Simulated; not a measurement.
# K3LuN2: a trial structure relaxed

Where does this trial cell of K3LuN2 go when cell and atoms are let free?

Computed with an electronic-structure code (DFT PBE, scalar-relativistic, plane waves, PAW, unless a step's input says otherwise).

**1. The system as given**

The structure is trigonal, space group R-3m (No. 166). Conventional cell: a = 6.360 Å, b = 6.360 Å, c = 14.628 Å, α = 90.00°, β = 90.00°, γ = 120.00°. Around K (site symmetry 2/m) lie 2 Lu at 3.05 Å and 4 K at 3.18 Å and 6 N at 3.55 to 3.67 Å. Lu (site symmetry -3m) has 6 K at 3.05 Å and 6 N at 3.72 Å as nearest neighbours. 

Coordinates:

```
K Lu N
1.0
     3.18010    1.83603    4.87583
    -3.18010    1.83603    4.87583
     0.00000   -3.67206    4.87583
K Lu N
3 1 2
Direct
  0.00000 0.50000 0.00000
  0.50000 0.00000 0.00000
  0.00000 0.00000 0.50000
  0.00000 0.00000 0.00000
  0.62587 0.62587 0.62587
  0.37413 0.37413 0.37413
```

Recipe of the guess: species swapped into a database cell of Zr2V3Fe (R-3m, No. 166), with N on the Zr sites, K on the V sites and Lu on the Fe sites. Its size is a rough estimate.

**2. Probe: one point on a coarse mesh**

input.yaml

```yaml
crystal:
  lattice:
    - [3.1800986, 1.83603078, 4.87583348]
    - [-3.1800986, 1.83603078, 4.87583348]
    - [0.0, -3.67206156, 4.87583348]
  atoms:
    - { symbol: K, position: [0.0, 0.5, 0.0] }
    - { symbol: K, position: [0.5, 0.0, 0.0] }
    - { symbol: K, position: [0.0, 0.0, 0.5] }
    - { symbol: Lu, position: [0.0, 0.0, 0.0] }
    - { symbol: "N", position: [0.62587094, 0.62587094, 0.62587094] }
    - { symbol: "N", position: [0.37412906, 0.37412906, 0.37412906] }
basis:
  ecutwfc: 420
kpoints:
  mp_grid: { grid: [3, 3, 3] }
hamiltonian:
  xc: pbe
scf:
  occupations: { method: gaussian, width: 0.1 }
  lower_state_search: "off"
output:
  forces: true
  stress: true
  eigenvalues: true
```

Command:

```sh
> dft run input.yaml --threads 1 --pin off --max-ram 2560MiB --backend cpu --events-out ev --progress --plain --runs-dir out
```

Log, cut to the lines that bear on the results:

```text
[...]
SCF converged after 10 iterations
Free energy (F): -20100.946574 eV
[...]
E sigma→0 (E₀):  -20100.918524 eV
Entropy (-TS):   -0.056098 eV (-9.350 meV/atom)
Fermi energy:    5.288138 eV
[...]
--- Forces (eV/Å), atoms counted from 1 ---
  atom   1  K      0.00000000    -0.00000000    -0.00000000
  atom   2  K      0.00000000    -0.00000000     0.00000000
  atom   3  K      0.00000000    -0.00000000    -0.00000000
  atom   4  Lu    -0.00000000     0.00000000    -0.00000000
  atom   5  N      0.00000000    -0.00000000     0.16838953
  atom   6  N      0.00000000     0.00000000    -0.16838953
[...]
--- Stress (GPa, compression-positive) ---
       -3.403837       0.000000       0.000000
        0.000000      -3.403837      -0.000000
        0.000000      -0.000000       5.127309
  P = ⅓ Tr σ = -0.5601 GPa (-5.601 kbar)
--- Band table (eV; the first three rows and the last of 6) ---
[...]
```

Wall time 1.7 s (1 thread of Intel Xeon 6975P-C (Granite Rapids), shared host); peak memory 0.48 GiB.

The probe gives pressure -0.6 GPa, largest force 0.17 eV/Å, gap on this mesh none (metal). The coarse relaxation is skipped.

**3. Full relaxation**

input.yaml: that of step 2 with these lines changed.

```diff
@@ -15,3 +15,3 @@
 kpoints:
-  mp_grid: { grid: [3, 3, 3] }
+  mp_grid: { grid: [6, 6, 6] }
 hamiltonian:
@@ -20,3 +20,2 @@
   occupations: { method: gaussian, width: 0.1 }
-  lower_state_search: "off"
 output:
@@ -25 +24,10 @@
   eigenvalues: true
+  write_density: true
+  write_potential: true
+  elf: true
+  volumetric_format: npy
+relax:
+  adjacent_minimum: "off"
+  f_tol: 0.01
+  max_steps: 80
+  cell: { stress_tol: 0.05 }
```

Command:

```sh
> dft run input.yaml --threads 1 --pin off --max-ram 2560MiB --backend cpu --events-out ev --progress --plain --runs-dir out
```

Log:

```text
Warning: RAYON_NUM_THREADS=1 ignored (pool sized by the plan → 1); use --threads N
Engine: dft, x86_64-unknown-linux-gnu
Pseudopotentials: kind: paw
Pseudopotential: K, paw, valence charge 9, recommended cutoff 420 eV (normal), K.paw
Pseudopotential: Lu, paw, valence charge 25, recommended cutoff 420 eV (normal), Lu.paw
Pseudopotential: N, paw, valence charge 5, recommended cutoff 420 eV (normal), N.paw
Functional definition: PBE
  parameter kappa = 0.804
  parameter beta = 0.06672455060314922
  exchange = pbe_x(kappa = kappa, mu = beta*pi^2/3)
  correlation = pbe_c(beta = beta)
Crystal: 6 atoms, lattice volume = 170.813 Å³
Basis set: ecut = 420 eV, 3335 PW (Γ), exchange–correlation on 90×90×90 points (8 copies of the dense FFT grid, shifted against one another)
Bands: 38, of which v1, the nominal top of the filled ones, is band 31 counted from 1 (30 counted from 0)
Symmetry: 12 space group operations
Space group: R-3m (ITA 166), of the structure as read, at distance tolerance 5.5e-5 Å
k-points: 32 of 216
Non-local potential: K, projectors of the file, l = 0: 3, l = 1: 2, l = 2: 2
Non-local potential: Lu, projectors of the file, l = 0: 3, l = 1: 2, l = 2: 2, l = 3: 3
Non-local potential: N, projectors of the file, l = 0: 2, l = 1: 2, l = 2: 1
PAW form: soft (Blöchl's): semilocal exchange-correlation on the pseudo side does not see the compensation charge
PAW one-centre angular grid: K, 110 points (default); XC on 64 Gauss nodes
PAW one-centre angular grid: Lu, 590 points (default); XC on 64 Gauss nodes
PAW one-centre angular grid: N, 110 points (default); XC on 64 Gauss nodes
Initial density: superposition of atomic densities (neutral atoms: chi_scale 0, normalization atom), corrected by the library's trained network
Initial wavefunctions: pseudopotential atomic-orbital guess
Functional: x = pbe(κ = 0.804, μ = 0.2195149727645171), c = pbe(β = 0.06672455060314922)
SCF iter   1: F=—  HF=-20101.014068 eV  |F-HF|=—  |Δ(HF+E_count)|=         —  Δρ=1.75e-2  dr2=1.40e0  ethr=1.77e-3  ⟨swp⟩=8.1  Hψ=5152  notcnv=0
preconditioner: auto → Kerker (q_TF=auto, 2.304 Å⁻¹)  [metal: Δε(μ)=0.015 eV  Ē_g=10.068 eV  σ=0.100 eV  W_gap=0.08  n_scr=26 (ndim 8)  ℏωp=19.7 eV  f_vac=0.000  D(μ)=14.32/eV (n_scr^D=168)]
SCF iter   2: F=—  HF=-20100.938723 eV  |F-HF|=—  |Δ(HF+E_count)|=   7.53e-2  Δρ=4.70e-3  dr2=9.63e-2  ethr=1.77e-3  ⟨swp⟩=1.0  Hψ=1472  notcnv=0
SCF iter   3: F=—  HF=-20100.932926 eV  |F-HF|=—  |Δ(HF+E_count)|=   5.80e-3  Δρ=1.60e-3  dr2=9.35e-3  ethr=1.55e-4  ⟨swp⟩=1.2  Hψ=1193  notcnv=0
SCF iter   4: F=—  HF=-20100.933429 eV  |F-HF|=—  |Δ(HF+E_count)|=   5.04e-4  Δρ=8.89e-4  dr2=2.38e-3  ethr=1.51e-5  ⟨swp⟩=2.0  Hψ=1563  notcnv=0
SCF iter   5: F=—  HF=-20100.933375 eV  |F-HF|=—  |Δ(HF+E_count)|=   5.40e-5  Δρ=7.29e-4  dr2=1.55e-3  ethr=3.84e-6  ⟨swp⟩=2.3  Hψ=2138  notcnv=0
SCF iter   6: F=—  HF=-20100.932788 eV  |F-HF|=—  |Δ(HF+E_count)|=   5.88e-4  Δρ=3.42e-4  dr2=2.79e-4  ethr=2.51e-6  ⟨swp⟩=2.0  Hψ=2353  notcnv=0  defer=21
SCF iter   7: F=—  HF=-20100.932842 eV  |F-HF|=—  |Δ(HF+E_count)|=   5.45e-5  Δρ=1.08e-4  dr2=4.78e-5  ethr=4.50e-7  ⟨swp⟩=2.0  Hψ=1597  notcnv=0  defer=21
SCF iter   8: F=—  HF=-20100.932964 eV  |F-HF|=—  |Δ(HF+E_count)|=   1.22e-4  Δρ=2.05e-5  dr2=1.09e-6  ethr=7.72e-8  ⟨swp⟩=1.0  Hψ=1177  notcnv=0  defer=21
SCF iter   9: F=—  HF=-20100.932964 eV  |F-HF|=—  |Δ(HF+E_count)|=   4.49e-7  Δρ=6.03e-6  dr2=7.07e-8  ethr=1.61e-10  ⟨swp⟩=12.2  Hψ=9628  notcnv=0
SCF iter  10: F=-20100.932964 eV  HF=-20100.932964 eV  |F-HF|=3.14e-9  |Δ(HF+E_count)|=   2.96e-8  Δρ=2.46e-6  dr2=1.35e-8  ethr=1.14e-10  ⟨swp⟩=9.2  Hψ=8128  notcnv=0
SCF 1 converged in 10 iterations: F = -20100.932964 eV  dr2 = 1.35e-8
relax step   1: F+E_penalty+E_count = -20100.93296425 eV  Δ(F+E_penalty+E_count) = +0.000e0 eV  max|allowed force component| = 1.747e-1 eV/Å  Δτ_max = 0.0000 Å  P = -0.474 GPa  Ω = 170.813 Å³  (10 SCF iters, dr2 threshold 1.00e-7 eV, accepted)
[... from here on, the SCF cycles and remarks between the steps are left out ...]
relax step   2: F+E_penalty+E_count = -20101.42179512 eV  Δ(F+E_penalty+E_count) = -4.888e-1 eV  max|allowed force component| = 2.250e-1 eV/Å  Δτ_max = 0.0596 Å  P = -1.126 GPa  Ω = 168.555 Å³  energy of the carried Pulay correction = +1.583e-3 eV  (9 SCF iters, dr2 threshold 6.00e-7 eV, accepted)
relax step   3: F+E_penalty+E_count = -20102.00356350 eV  Δ(F+E_penalty+E_count) = -5.818e-1 eV  max|allowed force component| = 1.815e-1 eV/Å  Δτ_max = 0.1047 Å  P = -1.556 GPa  Ω = 158.348 Å³  energy of the carried Pulay correction = +9.007e-3 eV  (10 SCF iters, dr2 threshold 6.00e-7 eV, accepted)
relax step   4: F+E_penalty+E_count = -20102.37493155 eV  Δ(F+E_penalty+E_count) = -3.714e-1 eV  max|allowed force component| = 3.566e-2 eV/Å  Δτ_max = 0.0825 Å  P = -1.228 GPa  Ω = 145.304 Å³  energy of the carried Pulay correction = +1.920e-2 eV  (10 SCF iters, dr2 threshold 6.00e-7 eV, accepted)
relax step   5: F+E_penalty+E_count = -20102.47951669 eV  Δ(F+E_penalty+E_count) = -1.046e-1 eV  max|allowed force component| = 2.252e-1 eV/Å  Δτ_max = 0.0008 Å  P = +0.471 GPa  Ω = 131.069 Å³  energy of the carried Pulay correction = +3.132e-2 eV  (10 SCF iters, dr2 threshold 6.00e-7 eV, accepted)
relax step   6: F+E_penalty+E_count = -20102.62190708 eV  Δ(F+E_penalty+E_count) = -1.424e-1 eV  max|allowed force component| = 4.414e-1 eV/Å  Δτ_max = 0.1915 Å  P = +0.665 GPa  Ω = 129.229 Å³  energy of the carried Pulay correction = +3.298e-2 eV  (9 SCF iters, dr2 threshold 6.00e-7 eV, accepted)
relax step   7: F+E_penalty+E_count = -20102.88456072 eV  Δ(F+E_penalty+E_count) = -2.627e-1 eV  max|allowed force component| = 5.549e-1 eV/Å  Δτ_max = 0.1951 Å  P = +1.262 GPa  Ω = 127.741 Å³  energy of the carried Pulay correction = +3.433e-2 eV  (9 SCF iters, dr2 threshold 6.00e-7 eV, accepted)
relax step   8: F+E_penalty+E_count = -20103.17471303 eV  Δ(F+E_penalty+E_count) = -2.902e-1 eV  max|allowed force component| = 3.264e-1 eV/Å  Δτ_max = 0.1953 Å  P = +1.815 GPa  Ω = 127.161 Å³  energy of the carried Pulay correction = +3.486e-2 eV  (9 SCF iters, dr2 threshold 6.00e-7 eV, accepted)
relax step   9: F+E_penalty+E_count = -20103.31073207 eV  Δ(F+E_penalty+E_count) = -1.360e-1 eV  max|allowed force component| = 2.057e-1 eV/Å  Δτ_max = 0.1932 Å  P = +1.147 GPa  Ω = 132.527 Å³  energy of the carried Pulay correction = +3.003e-2 eV  (8 SCF iters, dr2 threshold 6.00e-7 eV, accepted)
relax step  10: F+E_penalty+E_count = -20103.33575293 eV  Δ(F+E_penalty+E_count) = -2.502e-2 eV  max|allowed force component| = 3.889e-2 eV/Å  Δτ_max = 0.0392 Å  P = -0.364 GPa  Ω = 137.589 Å³  energy of the carried Pulay correction = +2.563e-2 eV  (7 SCF iters, dr2 threshold 6.00e-7 eV, accepted)
relax step  11: F+E_penalty+E_count = -20103.34795051 eV  Δ(F+E_penalty+E_count) = -1.220e-2 eV  max|allowed force component| = 2.938e-2 eV/Å  Δτ_max = 0.0127 Å  P = -0.127 GPa  Ω = 135.744 Å³  energy of the carried Pulay correction = +2.722e-2 eV  (7 SCF iters, dr2 threshold 6.00e-7 eV, accepted)
relax step  12: F+E_penalty+E_count = -20103.34964409 eV  Δ(F+E_penalty+E_count) = -1.694e-3 eV  max|allowed force component| = 2.821e-3 eV/Å  Δτ_max = 0.0130 Å  P = -0.004 GPa  Ω = 135.108 Å³  energy of the carried Pulay correction = +2.777e-2 eV  (5 SCF iters, dr2 threshold 3.46e-7 eV, accepted)
relax step  13: F+E_penalty+E_count = -20103.44955523 eV  Δ(F+E_penalty+E_count) = -9.991e-2 eV  max|allowed force component| = 2.517e-2 eV/Å  Δτ_max = 0.0000 Å  P = +0.648 GPa  Ω = 135.108 Å³  stress off target by 2.05e0 GPa  SCF on the basis re-selected at this cell (its energy is not comparable with the rows above)  (9 SCF iters)
relax step  14: F+E_penalty+E_count = -20103.47466363 eV  Δ(F+E_penalty+E_count) = -2.511e-2 eV  max|allowed force component| = 1.012e-2 eV/Å  Δτ_max = 0.0143 Å  P = +0.267 GPa  Ω = 137.358 Å³  energy of the carried Pulay correction = -1.952e-3 eV  (7 SCF iters, dr2 threshold 6.00e-7 eV, accepted)
relax step  15: F+E_penalty+E_count = -20103.47568397 eV  Δ(F+E_penalty+E_count) = -1.020e-3 eV  max|allowed force component| = 4.022e-3 eV/Å  Δτ_max = 0.0106 Å  P = -0.026 GPa  Ω = 139.020 Å³  energy of the carried Pulay correction = -3.386e-3 eV  (6 SCF iters, dr2 threshold 6.00e-7 eV, accepted)
relax step  16: F+E_penalty+E_count = -20103.47590014 eV  Δ(F+E_penalty+E_count) = -2.162e-4 eV  max|allowed force component| = 2.958e-4 eV/Å  Δτ_max = 0.0020 Å  P = -0.003 GPa  Ω = 138.851 Å³  energy of the carried Pulay correction = -3.241e-3 eV  (6 SCF iters, dr2 threshold 2.12e-8 eV, accepted)
relax step  17: F+E_penalty+E_count = -20103.48049580 eV  Δ(F+E_penalty+E_count) = -4.596e-3 eV  max|allowed force component| = 1.163e-4 eV/Å  Δτ_max = 0.0000 Å  P = +0.045 GPa  Ω = 138.851 Å³  stress off target by 1.04e-1 GPa  SCF on the basis re-selected at this cell (its energy is not comparable with the rows above)  (7 SCF iters)
relax step  18: F+E_penalty+E_count = -20103.48033983 eV  Δ(F+E_penalty+E_count) = +1.560e-4 eV  max|allowed force component| = 1.284e-3 eV/Å  Δτ_max = 0.0007 Å  P = -0.002 GPa  Ω = 139.113 Å³  energy of the carried Pulay correction = -2.316e-4 eV  (6 SCF iters, dr2 threshold 2.71e-8 eV, accepted)
relax step  19: F+E_penalty+E_count = -20103.48056783 eV  Δ(F+E_penalty+E_count) = -2.280e-4 eV  max|allowed force component| = 1.272e-3 eV/Å  Δτ_max = 0.0000 Å  P = -0.001 GPa  Ω = 139.113 Å³  stress off target by 3.13e-3 GPa  SCF on the basis re-selected at this cell (its energy is not comparable with the rows above)  (5 SCF iters)
basis re-selected at this cell: Δ(F+E_penalty+E_count) = -2.280e-4 eV, ΔP = +0.001 GPa vs the last step (what re-selecting the basis moved, of the pressure what is left beyond the Pulay correction that the steps carried, after the strain that the cell walked since its last selection, with what the two solves' SCF thresholds leave and, on support functions, any second-order correction that the steps lacked; it is no measure of the basis error at this ecutwfc). This SCF's stress stands 3.13e-3 GPa from its target on what of the cell is left free (relax.cell.stress_tol is 5.00e-2 GPa) and its largest allowed force component is 1.27e-3 eV/Å (relax.f_tol is 1.00e-2 eV/Å): within both
SCF converged after 5 iterations
Free energy (F): -20103.480568 eV
Harris-Foulkes:  -20103.480568 eV  (|F-HF|=1.56e-10)
Internal energy: -20103.461444 eV  (E = F + TS)
E sigma→0 (E₀):  -20103.471006 eV
Entropy (-TS):   -0.019124 eV (-3.187 meV/atom)
Fermi energy:    7.394586 eV
--- Per-component energies (eV) ---
  E_band       = -457.380581
  E_kinetic    = 1423.825216
  E_local      = -9994.864411  (includes V_loc(G=0)·N_el)
  E_nonlocal   = 709.073776
  E_hartree    = 4035.331811
  E_xc         = -738.549715
  E_vxc        = -898.697402  (∫ρ·V_xc dr)
  E_paw        = -9971.321990  (= ΣΔE_a)
  E_vpaw       = 232.618668  (= ΣTr[D̂ρ^β])
  E_aug_tail   = 0.000196  (compensation charges beyond the density's cutoff)
  E_ewald      = -5566.956327
  E_smearing   = -0.019124  (= −TS)
  E_closure    = -0.000000  (closes the sum)
  Σ components = -20103.480568   (vs F -20103.480568, Δ=0.00e0)
--- Forces (eV/Å), atoms counted from 1 ---
  atom   1  K     -0.00000000    -0.00000000    -0.00000000
  atom   2  K     -0.00000000     0.00000000    -0.00000000
  atom   3  K     -0.00000000     0.00000000    -0.00000000
  atom   4  Lu    -0.00000000     0.00000000     0.00000000
  atom   5  N     -0.00000000     0.00000000    -0.00127221
  atom   6  N      0.00000000    -0.00000000     0.00127221
  max |Σ_I F_I| component: 1.39e-17 eV/Å
--- Stress (GPa, compression-positive) ---
       -0.003125       0.000000      -0.000000
        0.000000      -0.003125      -0.000000
       -0.000000      -0.000000       0.001872
  P = ⅓ Tr σ = -0.0015 GPa (-0.015 kbar)
--- Band table (eV; the first three rows and the last of 32) ---
  k-point 0: bands = ["-50.2767", "-26.0858", "-24.6556", "-24.6556", "-20.9150", "-20.8233", "-20.8233", "-12.1431", "-9.8435", "-9.8435", "-9.1797", "-8.0230", "-8.0230", "-6.8521", "-6.6673", "-6.6673", "-4.1177", "-3.6945", "1.0230", "1.0290", "1.0290", "1.0414", "1.0414", "1.0699", "1.0721", "5.1077", "6.0341", "6.0341", "6.0905", "7.0520", "7.0520", "7.8018", "7.9840", "8.6000", "8.9608", "8.9608", "10.6131", "10.6280"]
[... 3 lines left out ...]
--- Relaxed structure (16 steps of the walk, 16 accepted, 3 SCFs on fresh bases) ---
  F+E_penalty+E_count = -20103.48056783 eV   max|allowed force component| = 1.272e-3 eV/Å   (the final SCF, on the basis selected at the relaxed cell)
  cell:  # Å, volume = 139.1126 Å³
    - [2.5327550951542417, 1.4622868359786978, 6.260219722476695]
    - [-2.5327550951542417, 1.4622868359786978, 6.260219722476695]
    - [1.425120956688034e-33, -2.9245736719573956, 6.260219722476695]
  atoms:
    - { symbol: K, position: [5.551115123125783e-17, 0.5, 2.7755575615628914e-17] }
    - { symbol: K, position: [0.5, 5.551115123125783e-17, 2.7755575615628914e-17] }
    - { symbol: K, position: [2.7755575615628914e-17, 2.7755575615628914e-17, 0.5] }
    - { symbol: Lu, position: [2.977185845259916e-19, 2.9771858452599026e-19, 2.9771858452599107e-19] }
    - { symbol: N, position: [0.5925286805223111, 0.5925286805223111, 0.5925286805223111] }
    - { symbol: N, position: [0.4074713194776887, 0.4074713194776887, 0.4074713194776887] }
```

Run time: 2.4 min. Hardware: 1 thread of Intel Xeon 6975P-C (Granite Rapids), shared host; peak memory 0.6 GiB.

Step by step:

| step | energy from step 1 (eV/cell) | largest force component (eV/Å) | pressure (GPa) | volume (Å³) |
| --- | --- | --- | --- | --- |
| 1 | 0.0000 | 0.1747 | -0.47 | 170.81 |
| 2 | -0.4888 | 0.2250 | -1.13 | 168.55 |
| 3 | -1.0706 | 0.1815 | -1.56 | 158.35 |
| 4 | -1.4420 | 0.0357 | -1.23 | 145.30 |
| 5 | -1.5466 | 0.2252 | 0.47 | 131.07 |
| 6 | -1.6889 | 0.4414 | 0.67 | 129.23 |
| 7 | -1.9516 | 0.5549 | 1.26 | 127.74 |
| 8 | -2.2417 | 0.3264 | 1.81 | 127.16 |
| 9 | -2.3778 | 0.2057 | 1.15 | 132.53 |
| 10 | -2.4028 | 0.0389 | -0.36 | 137.59 |
| 11 | -2.4150 | 0.0294 | -0.13 | 135.74 |
| 12 | -2.4167 | 0.0028 | 0.00 | 135.11 |
| 13 | -2.5166 | 0.0252 | 0.65 | 135.11 |
| 14 | -2.5417 | 0.0101 | 0.27 | 137.36 |
| 15 | -2.5427 | 0.0040 | -0.03 | 139.02 |
| 16 | -2.5429 | 0.0003 | 0.00 | 138.85 |
| 17 | -2.5475 | 0.0001 | 0.04 | 138.85 |
| 18 | -2.5474 | 0.0013 | 0.00 | 139.11 |
| 19 | -2.5476 | 0.0013 | 0.00 | 139.11 |

Step 1 is the start. Steps 13, 17, 19 each repeat the geometry before them on a plane-wave basis chosen anew, so the energy can jump there without any move.

Lengths and angles in the start's conventional setting:

|  | before | after | change |
| --- | --- | --- | --- |
| a (Å) | 6.360 | 5.066 | -20.4 % |
| b (Å) | 6.360 | 5.066 | -20.4 % |
| c (Å) | 14.628 | 18.781 | +28.4 % |
| volume (Å³/atom) | 28.47 | 23.19 | -18.6 % |
| shortest distance (Å) | 3.052 | 2.533 | -17.0 % |
| space group (0.01 Å) | R-3m | R-3m | same |

The run keeps the 12 symmetry operations of the start, so it could not have lowered the symmetry.

The maps below are laid out on this run's own conventional cell (a, b, c = 5.066, 5.066, 18.781 Å).

Density in a lattice plane of the grid's cell (edges 5.07 and 18.78 Å, at 0.000 of the third edge), which holds K and Lu and N.

Ten even steps from '0' (0.01 e/Å³) to '9' (47.56 e/Å³):
```
000000
000000
000000
000000
000000
000000
000000
000000
000000
000000
000000
000000
000000
000000
000000
000000
000000
000000
000000
900000
```
Columns run along the first of these edges and rows up along the second, over one cell in 6 and 20 even steps from the bottom left corner. Atoms in the plane (fractional): K at (0.50, 0.50), Lu at (0.00, 0.00), N at (0.00, 0.59), N at (0.00, 0.41).

ELF in the same plane.

Ten even steps from '0' (0.02) to '9' (0.80):
```
512321
310201
089098
065056
002520
101210
850005
293039
961816
109690
961816
293039
850005
101210
002520
065056
089098
310201
512321
970007
```
Columns run along the first of these edges and rows up along the second, over one cell in 6 and 20 even steps from the bottom left corner. Atoms in the plane (fractional): K at (0.50, 0.50), Lu at (0.00, 0.00), N at (0.00, 0.59), N at (0.00, 0.41).

Both are smooth fields of the valence electrons: close to the nuclei they are not physical.

Outside the cores ELF peaks at 0.84 in the shell around N, 0.7 Å from N.

(Part 1 of 2 ends here.)
